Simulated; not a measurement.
# BAs: one run, from forces to fields

One self-consistent run on BAs (a structure type of another compound, with these elements put in), nothing relaxed, to see whether it is a metal or has a gap, how the charge is shared and how far the cell is from equilibrium.

Method: DFT, r2SCAN, no spin polarisation, plane waves, PAW.

**1. The cell**

The structure is cubic, space group F-43m (No. 216). The conventional cell has a = 4.813 Å, b = 4.813 Å, c = 4.813 Å, α = 90.00°, β = 90.00°, γ = 90.00°. B (site symmetry -43m) is surrounded by 4 As at 2.08 Å. Around As (site symmetry -43m) lie 4 B at 2.08 Å.

As a file:

```cif
data_structure
_symmetry_space_group_name_H-M 'P 1'
_symmetry_Int_Tables_number 1
_cell_length_a 3.4032
_cell_length_b 3.4032
_cell_length_c 3.4032
_cell_angle_alpha 60.000
_cell_angle_beta 60.000
_cell_angle_gamma 60.000
_cell_volume 27.87
loop_
_atom_site_label
_atom_site_type_symbol
_atom_site_fract_x
_atom_site_fract_y
_atom_site_fract_z
_atom_site_occupancy
B1 B 0.00000 0.00000 0.00000 1
As1 As 0.25000 0.25000 0.25000 1
```

Its first density is an earlier solution for the same cell, read from a checkpoint.

**2. Self-consistent run**

The input, input.yaml:

```yaml
crystal:
  lattice:
    - [0.0, 2.406448, 2.406448]
    - [2.406448, 0.0, 2.406448]
    - [2.406448, 2.406448, 0.0]
  atoms:
    - { symbol: B, position: [0.0, 0.0, 0.0] }
    - { symbol: As, position: [0.25, 0.25, 0.25] }
  symmetry: { tolerance: 0.0003 }
kpoints:
  mp_grid: { grid: [9, 9, 9], shift: [0, 0, 0] }
  band_path:
    path:
      - [-0.375, 0.0, 0.375]
      - [0.0, 0.0, 0.0]
      - [0.0, 0.0, 0.5]
      - [-0.5, -0.25, 0.25]
      - [-0.5, -0.5, 0.0]
    npoints: 13
magnetization:
  spin_polarized: false
scf:
  occupations: { method: fermi_dirac }
  lower_state_search: "off"
  max_iter: 200
hamiltonian:
  pseudopotentials: { kind: paw }
  xc: r2scan
basis:
  ecutwfc: 500
  fft_grid_basis: typed
output:
  forces: true
  stress: true
  eigenvalues: true
  bader: true
  populations: true
  elf: true
  write_potential: true
  volumetric_format: npy
  dos:
    e_range: [-12, 8]
    de: 0.05
    projected: { site_lists: { As: [As], B: [B] } }
checkpoint:
  read: saved_state
```

**Question.** What will these runs give? Wanted: largest force; pressure; gap; least direct gap; Bader charges.

**Answer**, as computed:

| quantity | value |
| --- | --- |
| largest force | 0.000 eV/Å |
| pressure | -2.5 GPa |
| formation energy (elements from separate runs) | -0.10 eV/atom |
| gap (mesh and path) | 1.45 eV, indirect |
| least direct gap | 3.42 eV |
| Bader charges | B +0.20, As -0.20 e |

What this shows: It is gapped: 1.45 eV, with the least direct gap at 3.42 eV. Gaps from semilocal functionals tend to lie below the measured ones. B loses most charge (+0.20 e on average) and As gains most (-0.20 e). Set against separate runs on the elements (alpha-rhombohedral (B12), As grey arsenic (A7)), it forms at -0.10 eV per atom, so it is bound against them, though other compounds may compete. At -2.5 GPa the cell is stretched and would shrink.

Measured gap of BAs: 1.82 eV (indirect; 300 K; “Basic Physical Properties of Cubic Boron Arsenide”, 2019, arxiv:1911.11281). This calculation gives 1.45 eV (-20.2 %). The calculation is for zero temperature, without spin-orbit coupling, at a pressure of -2.5 GPa, and reads a Kohn-Sham gap on the points sampled.

**Sources of the measured values.**

From “Basic Physical Properties of Cubic Boron Arsenide”, 2019, arxiv:1911.11281, for a bulk crystal of BAs at 300 K: band gap 1.82 eV (indirect).

Timing: the run behind this (2 atoms in its input) took 22 s on one thread (processor not recorded). The program was a development build.
